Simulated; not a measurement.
# GaPH2 (triplet): trial inputs and their diagnosis

2 inputs are run for GaPH2 (triplet) as typed; the log has to tell whether the result can be used and what must change.

Method: the settings change from run to run; program: unnamed code, Gaussian basis.

52 further runs of the same task are left out: 16 for a known fault of the program, 17 that didn't finish, 19 set aside as unsound or not needed.

### 1 The geometry

The geometry is a PBE0/def2-TZVP stationary point (not a proven minimum). No spin-orbit coupling is included. 

4 atoms, charge 0, spin multiplicity 3.

Atoms are counted from 1 here; the program's logs count them from 0.

Bond lengths: P1–Ga2 2.322 Å, Ga2–H3 1.571 Å, Ga2–H4 1.571 Å. Angles: P1–Ga2–H3 119.7°, P1–Ga2–H4 119.7°, H3–Ga2–H4 120.7°.

### 2 Attempt 1

The input, in.yaml:

```yaml
crystal:
  periodic: [false, false, false]
  atoms:
    - {symbol: P, position_ang: [0.000000, 0.000000, 1.637183]}
    - {symbol: Ga, position_ang: [0.000000, 0.000000, -0.685019]}
    - {symbol: H, position_ang: [0.000000, -1.364953, -1.462469]}
    - {symbol: H, position_ang: [0.000000, 1.364953, -1.462469]}
basis:
  gaussian: {orbitals: cc-pVDZ, fitting: {mean_field: def2-universal-jkfit}, point_charges: [{charge: -1.00, position_ang: [4.785, -0.785, -0.338]}]}
magnetization: {spin_polarized: false, initial_magnetization: 2}
hamiltonian: {xc: hf}
nroots: 3
output: {orbitals: {seedname: orbitals}}
```

On the command line:

```
$ dft run in.yaml --threads 1 --pin off --events-out ev --progress --plain --max-ram 2393MiB
```

The program printed:

```text
Error: YAML parse error: error: line 12 column 1: unknown field `nroots`, expected one of crystal, accuracy, basis, kpoints, hamiltonian, magnetization, projection, total_charge, correlation, batch, efield, external_charges, scf, relax, neb, saddle, md, ramp, phonons, dielectric, real_time, elastic, magnetic_configurations, gw, evaluate, workflow, output, checkpoint, execution
  --> <input>:12:1
   |
10 | magnetization: {spin_polarized: false, initial_magnetization: 2}
11 | hamiltonian: {xc: hf}
12 | nroots: 3
   | ^ unknown field `nroots`, expected one of crystal, accuracy, basis, kpoints, hamiltonian, magnetization, projection, total_charge, correlation, batch, efield, external_charges, scf, relax, neb, saddle, md, ramp, phonons, dielectric, real_time, elastic, magnetic_configurations, gw, evaluate, workflow, output, checkpoint, execution
13 | output: {orbitals: {seedname: orbitals}}
   |
```

Run time: 0.03 s. Hardware: 1 thread of AMD EPYC, shared host.

**Diagnosis.** The run was refused. The input holds a key that the program doesn't read here. Cure: remove it or spell it as the reference does.

### 3 Attempt 2

The input, in.yaml:

```yaml
crystal:
  periodic: [false, false, false]
  atoms:
    - {symbol: P, position_ang: [0.000000, 0.000000, 1.637183]}
    - {symbol: Ga, position_ang: [0.000000, 0.000000, -0.685019]}
    - {symbol: H, position_ang: [0.000000, -1.364953, -1.462469]}
    - {symbol: H, position_ang: [0.000000, 1.364953, -1.462469]}
basis:
  gaussian: {orbitals: def2-mTZVP}
magnetization: {spin_polarized: false, initial_magnetization: 2}
hamiltonian: {pseudopotentials: {relativity: scalar}}
correlation: {method: mp2, frozen_orbitals: {P: 9}}
scf: {lower_state_search: off}
output: {forces: true}
```

Same command.

The program printed:

```text
Functional definition: HF
  name "HF"
  cite "Fock, Z. Phys. 61, 126 (1930) doi:10.1007/BF01340294"
  parent pbe
  exchange = exact_x
  correlation = 0
these checks for a lower state are left out or cut short: starts, cluster_reference, orbital_swaps, neighbouring_geometries, increment
Error: "frozen_orbitals" has no count for Ga
```

It took 0.18 s on 1 thread of AMD EPYC, shared host.

What is wrong: The run was refused. The frozen-orbital counts are incomplete or too large. To mend it, leave frozen_orbitals out, or give each element a count that its core has.

### 4 Summary

| attempt | level | ended | cause | time |
| --- | --- | --- | --- | --- |
| 1 | HF/cc-pVDZ | refused | the input holds a key that the program doesn't read here | 0.03 s |
| 2 | MP2 on ROHF/def2-mTZVP | refused | the frozen-orbital counts are incomplete or too large | 0.18 s |

2 refused.
